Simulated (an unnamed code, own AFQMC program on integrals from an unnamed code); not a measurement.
# WSi (triplet): quantum Monte Carlo beside coupled cluster, def2-SVP

Aim: compute WSi (triplet) with auxiliary-field quantum Monte Carlo on the same integrals as coupled cluster, and set the energies side by side.

The runs use the unnamed code, Gaussian basis, and an in-house AFQMC program on its integrals; all values are calculated; def2-SVP, frozen cores.

To be run: PBE (unrestricted); CCSD(T) on UHF; CCSDT(Q) on UHF; CCSD(T) on UHF; r2SCAN (unrestricted); PBE0 (unrestricted); B3LYP (unrestricted); wB97M-V (unrestricted); B2PLYP (unrestricted); Phaseless AFQMC, CISD trial on UHF; CCSD(T) on ROHF; CCSDT(Q) on ROHF; Phaseless AFQMC, CISD trial on ROHF.

2 further runs of the same task are left out: 2 that didn't finish.

## (1) The geometry

The geometry is a PBE0/def2-TZVP stationary point (not a proven minimum) of the parent state, kept for this charge and spin. No spin-orbit coupling is included. Elements past krypton take def2 core potentials.

2 atoms, charge 0, spin multiplicity 3.

Atoms are counted from 1 here; the program's logs count them from 0.

Bond lengths: W1–Si2 2.160 Å.

Coordinates:

| atom | x (Å) | y (Å) | z (Å) |
| --- | --- | --- | --- |
| W1 | 0.00000 | 0.00000 | 0.00000 |
| Si2 | 0.00000 | 0.00000 | 2.16041 |

## (2) PBE (unrestricted)

Contents of in.yaml:

```yaml
crystal:
  periodic: [false, false, false]
  atoms:
    - {symbol: W, position_ang: [0.000000, 0.000000, 0.000000]}
    - {symbol: Si, position_ang: [0.000000, 0.000000, 2.160414]}
basis:
  gaussian: {orbitals: def2-SVP}
magnetization: {spin_polarized: true, initial_magnetization: 2}
hamiltonian: {xc: {name: PBE}}
output: {orbitals: {seedname: orbitals}}
```

Launch:

```
$ dft run in.yaml --threads 1 --pin off --events-out ev --progress --plain --max-ram 8192MiB --backend cpu
```

What it wrote:

```text
Functional definition: PBE
  name "PBE"
  cite "Perdew, Burke & Ernzerhof, Phys. Rev. Lett. 77, 3865 (1996) doi:10.1103/PhysRevLett.77.3865"
  parent pbe
  parameter kappa = 0.804
  parameter beta = 0.06672455060314922
  exchange = pbe_x(kappa = kappa, mu = beta*pi^2/3)
  correlation = pbe_c(beta = beta)
503 factors; their error is unknown
mean field evaluation 1: about -9688.5068 eV, gradient 2.4e1 eV
mean field evaluation 2: about -9663.4420 eV, gradient 6.1e1 eV
mean field evaluation 4: about -9692.4962 eV, gradient 4.0e0 eV
mean field evaluation 8: about -9692.5996 eV, gradient 1.3e-1 eV
mean field evaluation 16: about -9692.5493 eV, gradient 2.4e-4 eV
mean field evaluation 32: about -9692.0768 eV, gradient 1.9e0 eV
mean field evaluation 64: about -9692.2096 eV, gradient 1.2e-1 eV
mean field evaluation 96: about -9692.0381 eV, gradient 3.9e-1 eV
mean field evaluation 128: about -9692.1570 eV, gradient 5.1e0 eV
mean field evaluation 160: about -9691.7011 eV, gradient 4.9e-1 eV
mean field -9692.54931772 eV, -356.1946175802 hartree, gradient 5.4e-6 eV, S^2 2.051854; 6 other end points of the search recorded, 0 dependent functions left out
reference -9692.54934702 eV, -356.1946186570 hartree; 15, 13 occupied and 35, 37 virtual orbitals, 503 factors
Total energy: -9692.54934702 eV, -356.1946186570 hartree
```

Wall time 15 s (1 thread of AMD EPYC 7R13 (Zen 3), shared host).

From the report: ⟨S²⟩ of the determinant 2.052 (pure triplet: 2.00).

## (3) CCSD(T) on UHF

Edit in.yaml of step 2 so:

```diff
@@ -8,3 +8,2 @@
 magnetization: {spin_polarized: true, initial_magnetization: 2}
-hamiltonian: {xc: {name: PBE}}
-output: {orbitals: {seedname: orbitals}}
+correlation: {method: ccsd_t, electrons: outside_noble_gas, hamiltonian_folder: ham}
```

Launch:

```
$ dft run in.yaml --threads 1 --pin off --events-out ev --progress --plain --max-ram 24576MiB --backend cuda --devices 0, --max-vram 18GiB
```

What it wrote, shortened:

```text
Functional definition: HF
  name "HF"
  cite "Fock, Z. Phys. 61, 126 (1930) doi:10.1007/BF01340294"
  parent pbe
[...]
483 factors; integrals over basis functions are off by at most 7.1e-4 eV
[...]
mean field -9662.44410692 eV, -355.0882714894 hartree, gradient 3.1e-6 eV, S^2 4.409050; 33 other end points of the search recorded, 0 dependent functions left out
determinant -9662.44410692 eV, -355.0882714894 hartree, with singles and doubles -9667.37422211 eV, -355.2694498810 hartree
determinant -9662.05443616 eV, -355.0739513531 hartree, with singles and doubles -9667.71230284 eV, -355.2818741187 hartree
determinant -9661.86870564 eV, -355.0671258825 hartree, with singles and doubles -9667.23784459 eV, -355.2644380996 hartree
determinant -9661.31604806 eV, -355.0468160909 hartree, with singles and doubles -9667.21654775 eV, -355.2636554550 hartree
[...]
determinant -9661.86870564 eV, -355.0671258825 hartree, with singles and doubles -9667.28005425 eV, -355.2659892760 hartree
determinant -9661.31604806 eV, -355.0468160909 hartree, with singles and doubles -9667.30054279 eV, -355.2667422157 hartree
determinant -9661.25917245 eV, -355.0447259510 hartree, with singles and doubles -9667.63888650 eV, -355.2791761180 hartree
determinant -9660.86995934 eV, -355.0304226328 hartree, with singles and doubles -9667.71768660 eV, -355.2820719680 hartree
9 core orbitals not correlated: weight in the atoms' cores, before any rotation towards them, 0.998 or more for the frozen orbitals, at most 0.001 for the correlated occupied ones
reference -9662.05443616 eV, -355.0739513531 hartree; 6, 4 occupied and 35, 37 virtual orbitals, 483 factors
second order -4.41676309 eV of doubles, -0.00000000 eV of singles
cycle   1  -5.70166740 eV  change    1.3e-6 eV  update   2.7e-6
perturbative correction -0.37474219 eV, -0.0137715216 hartree
Total energy: -9668.13084575 eV, -355.2972552868 hartree
```

Run time: 18 s. Hardware: 1 × NVIDIA H100 80GB HBM3 with 1 thread of AMD EPYC 7R13 (Zen 3), shared host.

From the report: ⟨S²⟩ of the determinant 3.530 (pure triplet: 2.00); correlation -6.0764 eV; T1 0.121; largest double amplitude 0.09. The determinant is far from a pure spin state, so its energy mixes those of several spin states (harmless only where they are near-degenerate, as at dissociation).

This run also writes the integrals to the folder ham.

## (4) CCSDT(Q) on UHF

Edit in.yaml of step 3 so:

```diff
@@ -8,2 +8,2 @@
 magnetization: {spin_polarized: true, initial_magnetization: 2}
-correlation: {method: ccsd_t, electrons: outside_noble_gas, hamiltonian_folder: ham}
+correlation: {method: ccsdt_q, electrons: outside_noble_gas}
```

Same command.

What it wrote, shortened:

```text
Functional definition: HF
  name "HF"
  cite "Fock, Z. Phys. 61, 126 (1930) doi:10.1007/BF01340294"
  parent pbe
[...]
829 factors; integrals over basis functions are off by at most 1.9e-7 eV
[...]
mean field -9662.44412493 eV, -355.0882721513 hartree, gradient 2.9e-6 eV, S^2 4.409048; 32 other end points of the search recorded, 0 dependent functions left out
determinant -9662.44412493 eV, -355.0882721513 hartree, with singles and doubles -9667.37422423 eV, -355.2694499590 hartree
determinant -9662.05445833 eV, -355.0739521677 hartree, with singles and doubles -9667.71231397 eV, -355.2818745278 hartree
determinant -9661.86872707 eV, -355.0671266701 hartree, with singles and doubles -9667.23785232 eV, -355.2644383837 hartree
determinant -9661.31607441 eV, -355.0468170595 hartree, with singles and doubles -9667.21656233 eV, -355.2636559910 hartree
[...]
determinant -9661.31607441 eV, -355.0468170595 hartree, with singles and doubles -9667.30055698 eV, -355.2667427373 hartree
determinant -9661.25919748 eV, -355.0447268706 hartree, with singles and doubles -9667.63890258 eV, -355.2791767087 hartree
determinant -9660.86998681 eV, -355.0304236423 hartree, with singles and doubles -9667.71770106 eV, -355.2820724996 hartree
9 core orbitals not correlated: weight in the atoms' cores, before any rotation towards them, 0.998 or more for the frozen orbitals, at most 0.001 for the correlated occupied ones
reference -9662.05445833 eV, -355.0739521677 hartree; 6, 4 occupied and 35, 37 virtual orbitals, 829 factors
second order -4.41675660 eV of doubles, -0.00000000 eV of singles
cycle   1  -4.71394915 eV  change   -3.0e-1 eV  update   1.5e-1
[...]
cycle  33  -6.17339241 eV  change   -9.5e-7 eV  update   2.8e-7
perturbative correction -0.07550607 eV, -0.0027747969 hartree
Total energy: -9668.30335680 eV, -355.3035949511 hartree
```

Wall time 20 s (1 × NVIDIA H100 80GB HBM3 with 1 thread of AMD EPYC 7R13 (Zen 3), shared host).

From the report: ⟨S²⟩ of the determinant 3.530 (pure triplet: 2.00); correlation -6.2489 eV; T1 0.138; largest double amplitude 0.10. The determinant is far from a pure spin state, so its energy mixes those of several spin states (harmless only where they are near-degenerate, as at dissociation).

## (5) CCSD(T) on UHF

Contents of in.yaml:

```yaml
crystal:
  periodic: [false, false, false]
  atoms:
    - {symbol: W, position_ang: [0.000000, 0.000000, 0.000000]}
    - {symbol: Si, position_ang: [0.000000, 0.000000, 2.160414]}
basis:
  gaussian: {orbitals: def2-TZVPP}
magnetization: {spin_polarized: true, initial_magnetization: 2}
correlation: {method: ccsd_t, electrons: outside_noble_gas}
```

The command is unchanged.

What it wrote, shortened:

```text
Functional definition: HF
  name "HF"
  cite "Fock, Z. Phys. 61, 126 (1930) doi:10.1007/BF01340294"
  parent pbe
[...]
620 factors; integrals over basis functions are off by at most 9.3e-4 eV
[...]
mean field -9665.40266067 eV, -355.1969963342 hartree, gradient 5.3e-6 eV, S^2 4.403879; 32 other end points of the search recorded, 0 dependent functions left out
determinant -9665.40266067 eV, -355.1969963342 hartree, with singles and doubles -9671.45911318 eV, -355.4195668590 hartree
determinant -9665.17175585 eV, -355.1885107388 hartree, with singles and doubles -9671.90719387 eV, -355.4360335207 hartree
determinant -9664.99777057 eV, -355.1821168977 hartree, with singles and doubles -9671.45760537 eV, -355.4195114480 hartree
determinant -9664.34269218 eV, -355.1580432110 hartree, with singles and doubles -9671.60275974 eV, -355.4248457727 hartree
[...]
determinant -9665.40266067 eV, -355.1969963342 hartree, with singles and doubles -9671.56815829 eV, -355.4235741928 hartree
determinant -9665.17175585 eV, -355.1885107388 hartree, with singles and doubles -9671.97110776 eV, -355.4383823126 hartree
determinant -9664.34269218 eV, -355.1580432110 hartree, with singles and doubles -9671.84776324 eV, -355.4338494851 hartree
determinant -9663.97547400 eV, -355.1445481917 hartree, with singles and doubles -9671.95926795 eV, -355.4379472075 hartree
9 core orbitals not correlated: weight in the atoms' cores, before any rotation towards them, 0.998 or more for the frozen orbitals, at most 0.001 for the correlated occupied ones
reference -9665.17175585 eV, -355.1885107388 hartree; 6, 4 occupied and 83, 85 virtual orbitals, 620 factors
second order -5.59235438 eV of doubles, -0.00000000 eV of singles
cycle   1  -6.79935223 eV  change   -3.3e-7 eV  update   5.3e-6
perturbative correction -0.58436745 eV, -0.0214751078 hartree
Total energy: -9672.55547554 eV, -355.4598574324 hartree
```

It took 27 s on 1 × NVIDIA H100 80GB HBM3 with 1 thread of AMD EPYC 7R13 (Zen 3), shared host.

From the report: ⟨S²⟩ of the determinant 3.596 (pure triplet: 2.00); correlation -7.3837 eV; T1 0.121; largest double amplitude 0.09. The determinant is far from a pure spin state, so its energy mixes those of several spin states (harmless only where they are near-degenerate, as at dissociation).

## (6) r2SCAN (unrestricted)

Edit in.yaml of step 5 so:

```diff
@@ -6,4 +6,4 @@
 basis:
-  gaussian: {orbitals: def2-TZVPP}
+  gaussian: {orbitals: def2-SVP}
 magnetization: {spin_polarized: true, initial_magnetization: 2}
-correlation: {method: ccsd_t, electrons: outside_noble_gas}
+hamiltonian: {xc: {name: r2SCAN}}
```

Launch:

```
$ dft run in.yaml --threads 1 --pin off --events-out ev --progress --plain --max-ram 8192MiB --backend cpu
```

What it wrote, shortened:

```text
Functional definition: r2SCAN
  name "r2SCAN"
  cite "Furness, Kaplan, Ning, Perdew & Sun, J. Phys. Chem. Lett. 11, 8208 (2020) doi:10.1021/acs.jpclett.0c02405"
  cite "Furness, Kaplan, Ning, Perdew & Sun, J. Phys. Chem. Lett. 11, 9248 (2020) doi:10.1021/acs.jpclett.0c03077"
  parent r2scan
[...]
503 factors; their error is unknown
[...]
mean field -9695.53106110 eV, -356.3041946283 hartree, gradient 3.4e-6 eV, S^2 2.333443; 22 other end points of the search recorded, 0 dependent functions left out
reference -9695.53107755 eV, -356.3041952331 hartree; 15, 13 occupied and 35, 37 virtual orbitals, 503 factors
Total energy: -9695.53107755 eV, -356.3041952331 hartree
```

Run time: 51 s. Hardware: 1 thread of AMD EPYC 7R13 (Zen 3), shared host.

From the report: ⟨S²⟩ of the determinant 2.333 (pure triplet: 2.00).

## (7) PBE0 (unrestricted)

Edit in.yaml of step 6 so:

```diff
@@ -8,2 +8,3 @@
 magnetization: {spin_polarized: true, initial_magnetization: 2}
-hamiltonian: {xc: {name: r2SCAN}}
+hamiltonian: {xc: {name: PBE0}}
+output: {orbitals: {seedname: orbitals}}
```

Launched as before.

What it wrote, shortened:

```text
Functional definition: PBE0
  name "PBE0"
  cite "Adamo & Barone, J. Chem. Phys. 110, 6158 (1999) doi:10.1063/1.478522"
  cite "Perdew, Burke & Ernzerhof, Phys. Rev. Lett. 77, 3865 (1996) doi:10.1103/PhysRevLett.77.3865"
  parent pbe
[...]
483 factors; integrals over basis functions are off by at most 7.1e-4 eV
[...]
mean field -9691.62871812 eV, -356.1607861689 hartree, gradient 4.7e-6 eV, S^2 2.150399; 2 other end points of the search recorded, 0 dependent functions left out
reference -9691.62874014 eV, -356.1607869783 hartree; 15, 13 occupied and 35, 37 virtual orbitals, 483 factors
Total energy: -9691.62874014 eV, -356.1607869783 hartree
```

Run time: 4.3 s. Hardware: 1 thread of AMD EPYC 7R13 (Zen 3), shared host.

From the report: ⟨S²⟩ of the determinant 2.150 (pure triplet: 2.00).

## (8) B3LYP (unrestricted)

Edit in.yaml of step 7 so:

```diff
@@ -8,3 +8,2 @@
 magnetization: {spin_polarized: true, initial_magnetization: 2}
-hamiltonian: {xc: {name: PBE0}}
-output: {orbitals: {seedname: orbitals}}
+hamiltonian: {xc: {name: B3LYP}}
```

Same command.

What it wrote, shortened:

```text
Functional definition: B3LYP
  name "B3LYP"
  cite "Stephens, Devlin, Chabalowski & Frisch, J. Phys. Chem. 98, 11623 (1994) doi:10.1021/j100096a001"
  cite "Becke, Phys. Rev. A 38, 3098 (1988) doi:10.1103/PhysRevA.38.3098"
  cite "Lee, Yang & Parr, Phys. Rev. B 37, 785 (1988) doi:10.1103/PhysRevB.37.785"
  cite "Vosko, Wilk & Nusair, Can. J. Phys. 58, 1200 (1980) doi:10.1139/p80-159"
[...]
483 factors; integrals over basis functions are off by at most 7.1e-4 eV
[...]
mean field -9696.47761760 eV, -356.3389799380 hartree, gradient 8.7e-6 eV, S^2 2.070185; 2 other end points of the search recorded, 0 dependent functions left out
reference -9696.47779397 eV, -356.3389864197 hartree; 15, 13 occupied and 35, 37 virtual orbitals, 483 factors
Total energy: -9696.47779397 eV, -356.3389864197 hartree
```

It took 3.5 s on 1 thread of AMD EPYC 7R13 (Zen 3), shared host.

From the report: ⟨S²⟩ of the determinant 2.070 (pure triplet: 2.00).

## (9) wB97M-V (unrestricted)

Edit in.yaml of step 8 so:

```diff
@@ -8,2 +8,3 @@
 magnetization: {spin_polarized: true, initial_magnetization: 2}
-hamiltonian: {xc: {name: B3LYP}}
+hamiltonian: {xc: {name: wB97M-V}}
+output: {orbitals: {seedname: orbitals}}
```

Launched as before.

What it wrote, shortened:

```text
Functional definition: wB97M-V
  name "wB97M-V"
  cite "Mardirossian & Head-Gordon, J. Chem. Phys. 144, 214110 (2016) doi:10.1063/1.4952647"
  cite "Becke, J. Chem. Phys. 107, 8554 (1997) doi:10.1063/1.475007"
  cite "Vydrov & Van Voorhis, J. Chem. Phys. 133, 244103 (2010) doi:10.1063/1.3521275"
  # Of w^i u^j: cxij and so on, Table III.
[...]
  gx(w, u) = 1 - cx + cx01*u + cx10*w
  gss(w, u) = css00 + css04*u^4 + css10*w + css20*w^2 + css43*w^4*u^3
  gos(w, u) = cos00 + cos10*w + (cos20 + cos21*u)*w^2 + (cos60 + cos61*u)*w^6
[...]
      + integral(e_c_pw_mod_opposite_spin*gos(b97_w_opposite, b97_u_opposite)) + vv10(b, c)
483 factors; integrals over basis functions are off by at most 7.1e-4 eV
148 factors; integrals over basis functions are off by at most 7.1e-4 eV
[...]
mean field -9691.94342160 eV, -356.1723513087 hartree, gradient 1.4e-5 eV, S^2 2.138105; 2 other end points of the search recorded, 0 dependent functions left out
reference -9691.94345511 eV, -356.1723525400 hartree; 15, 13 occupied and 35, 37 virtual orbitals, 483 factors
Total energy: -9691.94345511 eV, -356.1723525400 hartree
```

It took 16 s on 1 thread of AMD EPYC 7R13 (Zen 3), shared host.

From the report: ⟨S²⟩ of the determinant 2.138 (pure triplet: 2.00).

## (10) B2PLYP (unrestricted)

Edit in.yaml of step 9 so:

```diff
@@ -8,3 +8,3 @@
 magnetization: {spin_polarized: true, initial_magnetization: 2}
-hamiltonian: {xc: {name: wB97M-V}}
-output: {orbitals: {seedname: orbitals}}
+hamiltonian: {xc: {name: B2PLYP}}
+correlation: {electrons: outside_noble_gas}
```

Launched as before.

What it wrote, shortened:

```text
Functional definition: B2PLYP
  name "B2PLYP"
  cite "Grimme, J. Chem. Phys. 124, 034108 (2006) doi:10.1063/1.2148954"
  cite "Becke, Phys. Rev. A 38, 3098 (1988) doi:10.1103/PhysRevA.38.3098"
  cite "Lee, Yang & Parr, Phys. Rev. B 37, 785 (1988) doi:10.1103/PhysRevB.37.785"
[...]
483 factors; integrals over basis functions are off by at most 7.1e-4 eV
[...]
mean field -9684.10360444 eV, -355.8842433419 hartree, gradient 3.4e-6 eV, S^2 2.436923; 6 other end points of the search recorded, 0 dependent functions left out
9 core orbitals not correlated: weight in the atoms' cores, before any rotation towards them, 0.999 or more for the frozen orbitals, at most 0.001 for the correlated occupied ones
reference -9684.10371440 eV, -355.8842473829 hartree; 6, 4 occupied and 35, 37 virtual orbitals, 483 factors
second order -8.02430342 eV of doubles, -0.00000000 eV of singles
Total energy: -9686.27027632 eV, -355.9638670650 hartree
```

Run time: 8.5 s. Hardware: 1 thread of AMD EPYC 7R13 (Zen 3), shared host.

From the report: ⟨S²⟩ of the determinant 2.437 (pure triplet: 2.00).

## (11) Phaseless AFQMC, CISD trial on UHF

It reads the integrals that the CCSD(T) run on this determinant wrote.

Launch:

```
$ afqmc ham --method phaseless --trial cisd --walkers 4000 --populations 20 --least-time 60 --time-step 0.005 --steps-per-block 50 --equilibration-blocks 40 --max-blocks 4000 --target-error 0.00019 --factor-cut 1e-05 --start spin_pure --seed 4032 --release-times 0.24,0.6,1.2,2,3,4.2 --release-step 0.04 --release-every 3 --taylor-order 6
```

What it wrote:

```text
orbitals 41  electrons 6 4  factors 331 of 483
reference energy -355.07395135 Eh
CCSD correlation -0.20953167 Eh in 19 cycles, weight of the determinant in the CISD state 0.6160
energy of the start -355.208993 Eh
 block  time / (1/Eh)  mean weight  energy / Eh
     1     0.250  1.0005  -355.235498
     2     0.500  1.0004  -355.254564
     3     0.750  1.0002  -355.267386
     4     1.000  1.0003  -355.275102
     5     1.250  1.0000  -355.282176
     6     1.500  1.0003  -355.287100
     7     1.750  1.0000  -355.289482
     8     2.000  1.0000  -355.291732
     9     2.250  1.0002  -355.294969
    10     2.500  1.0000  -355.297439
    13     3.250  1.0000  -355.302100
    19     4.750  0.9998  -355.304042
    25     6.250  1.0001  -355.305810
    31     7.750  1.0001  -355.303801
    37     9.250  1.0001  -355.302345
    43    10.750  1.0001  -355.303006
    49    12.250  1.0000  -355.301142
    55    13.750  1.0002  -355.302559
    61    15.250  1.0000  -355.301811
    67    16.750  1.0001  -355.302434
    73    18.250  0.9999  -355.302191
    79    19.750  1.0000  -355.300158
    85    21.250  1.0004  -355.303001
    91    22.750  0.9998  -355.300291
    97    24.250  1.0000  -355.298056
   103    25.750  0.9999  -355.297938
   109    27.250  0.9997  -355.299536
   115    28.750  0.9999  -355.300957
   121    30.250  0.9995  -355.299867
   127    31.750  1.0003  -355.300591
   133    33.250  1.0002  -355.299375
   139    34.750  0.9998  -355.299817
   145    36.250  1.0000  -355.299110
   151    37.750  1.0000  -355.297978
   157    39.250  1.0000  -355.297702
   163    40.750  1.0003  -355.296719
   169    42.250  0.9991  -355.300989
   175    43.750  1.0001  -355.299677
   181    45.250  0.9998  -355.300099
   187    46.750  1.0001  -355.300588
   193    48.250  1.0000  -355.299808
   199    49.750  1.0004  -355.300227
   205    51.250  1.0000  -355.299564
   211    52.750  1.0003  -355.302164
   217    54.250  0.9999  -355.298966
   223    55.750  1.0001  -355.297878
   229    57.250  1.0001  -355.300260
   235    58.750  1.0004  -355.298923
   241    60.250  1.0002  -355.300804
   247    61.750  0.9999  -355.299911
   253    63.250  0.9999  -355.299976
   259    64.750  1.0004  -355.301809
error from the spread of 20 populations
released: time / (1/Eh)  energy / Eh  error  mean overlap
  0.24  -355.301133  0.000182  0.9990
  0.60  -355.301775  0.000357  1.0002
  1.20  -355.302873  0.000196  1.0005
  2.00  -355.303638  0.000291  0.9986
  3.00  -355.303961  0.000352  1.0007
  4.20  -355.304237  0.000561  0.9962
energy -355.300223 +/- 0.000200 Eh
```

Hardware: 1 × NVIDIA H100 80GB HBM3 with 2 threads of AMD EPYC 7R13 (Zen 3), shared host.

Energy -9668.2116 ± 0.0054 eV. Caveats: constraint bias not in the error.

(Part 1 of 2 ends here.)
